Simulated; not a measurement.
**Bi2Te3 (R-3m): exact exchange against the cheap answer**

How far do hybrid functionals move Bi2Te3 (R-3m) from its cheap description, and at what price?

Program: an electronic-structure code. Level of theory: DFT at several levels, plane waves, PAW. These are calculated values, not measurements.

2 further runs of the same task are left out: 1 that didn't finish, 1 set aside as unsound or not needed. Runs told in other sessions of the task aren't counted.

### 1 Starting point

The structure is trigonal, space group R-3m (No. 166). The conventional cell has a = 4.399 Å, b = 4.399 Å, c = 30.320 Å, α = 90.00°, β = 90.00°, γ = 120.00°. Bi (site symmetry 3m) has 6 Te at 3.07 to 3.25 Å in its first shell of neighbours. Te (site symmetry -3m) is surrounded by 6 Bi at 3.25 Å. Te (site symmetry 3m) is surrounded by 3 Bi at 3.07 Å.

Structure file:

```cif
data_structure
_symmetry_space_group_name_H-M 'R-3m:H'
_symmetry_Int_Tables_number 166
_cell_length_a 4.3988
_cell_length_b 4.3988
_cell_length_c 30.3201
_cell_angle_alpha 90.000
_cell_angle_beta 90.000
_cell_angle_gamma 120.000
_cell_volume 508.07
loop_
_atom_site_label
_atom_site_type_symbol
_atom_site_symmetry_multiplicity
_atom_site_Wyckoff_symbol
_atom_site_fract_x
_atom_site_fract_y
_atom_site_fract_z
_atom_site_occupancy
Bi1 Bi 6 c 0.66667 0.33333 0.73347 1
Te1 Te 3 a 0.00000 0.00000 0.00000 1
Te2 Te 6 c 0.33333 0.66667 0.87612 1
```

At PBE, an earlier run found 1.92 GPa for this cell of 33.871 Å³/atom (6×6×6 mesh), gap on the mesh 0.26 eV.

All runs below keep this geometry.

Levels to run, all on a 6×6×6 mesh: PBE; HSE06; HSE06 form (fraction 0.35, screening 0.3 Å⁻¹). Hardware: 4 threads of Arm Neoverse V2, shared host.

### 2 PBE

File input.yaml:

```yaml
crystal:
  lattice:
    - [2.1993897147, 1.2698182438, 10.1067013255]
    - [-2.1993897147, 1.2698182438, 10.1067013255]
    - [0.0, -2.5396364877, 10.1067013255]
  atoms:
    - { symbol: Bi, position: [0.400132794, 0.400132794, 0.400132794] }
    - { symbol: Bi, position: [0.599867206, 0.599867206, 0.599867206] }
    - { symbol: Te, position: [0.0, 0.0, 0.0] }
    - { symbol: Te, position: [0.2094496896, 0.2094496896, 0.2094496896] }
    - { symbol: Te, position: [0.7905503104, 0.7905503104, 0.7905503104] }
basis:
  ecutwfc: 420
  ecutrho_ratio: 4
kpoints:
  mp_grid: { grid: [6, 6, 6] }
hamiltonian:
  xc: pbe
scf:
  occupations: { method: gaussian, width: 0.05 }
output:
  forces: true
  stress: true
  eigenvalues: true
  populations: true
  write_density: true
  write_potential: true
  elf: true
  volumetric_format: npy
```

Started as:

```sh
$ dft run input.yaml --threads 4 --pin off --max-ram 8192MiB --backend cpu --events-out ev --progress --plain --runs-dir out
```

After this run come: HSE06; HSE06 form (fraction 0.35, screening 0.3 Å⁻¹).

Q: Predict the outcome of this session. Wanted: for each run, exact exchange; change of gap; pressure.

**Answer**, as computed:

| level | exact exchange | gap on the mesh (eV) | change of gap (eV) | pressure (GPa) | wall time | CPU time |
| --- | --- | --- | --- | --- | --- | --- |
| PBE | 0.00 | 0.26 | 0 | 1.9 | 6 s | 23 s |
| HSE06 | 0.25 | 0.61 | +0.34 | 0.3 | 3.9 min | 14 min |
| HSE06 form (fraction 0.35, screening 0.3 Å⁻¹) | 0.35 | 0.63 | +0.37 | 0.0 | 3.7 min | 14 min |

Changes count from PBE. Times are on 4 threads of Arm Neoverse V2, shared host; the hybrid runs also made densities of states.

Against 0.26 eV at PBE, the runs with exact exchange give 0.61 (HSE06) to 0.63 eV (HSE06 form (fraction 0.35, screening 0.3 Å⁻¹)). The pressure spans 0.0 to 1.9 GPa, negative where a level wants a smaller cell on this coarse mesh, whose own error is in all of them. The median run with exact exchange took 37 times the CPU time of the cheap one. A measured gap of Bi2Te3 is 0.14 eV (indirect; 300 K; ceramic; “Metavalently bonded tellurides: the essence of improved thermoelectric performance in elemental Te”, 2024, pmc:11014947); the calculated 0.63 eV misses it by +349.1 %. 2 values of this kind are on record (0.14 to 0.17 eV); this one was drawn at random. That is the widest gap here, from HSE06 form (fraction 0.35, screening 0.3 Å⁻¹), over a coarse mesh. Gaps are over this coarse mesh alone, and total energies of different levels can't be compared. Spin–orbit coupling is left out, though the cell holds Bi; in elements this heavy it can shift levels and gaps by tenths of an eV. The program warned that the SCF threshold is loose for the stress of this hybrid run. No dispersion term is included, so distances between weakly bound layers or units are the least certain numbers.

**Sources of the measured values.**

From “Metavalently bonded tellurides: the essence of improved thermoelectric performance in elemental Te”, 2024, pmc:11014947, for a ceramic of Bi2Te3 at 300 K: band gap 0.14 eV (indirect).
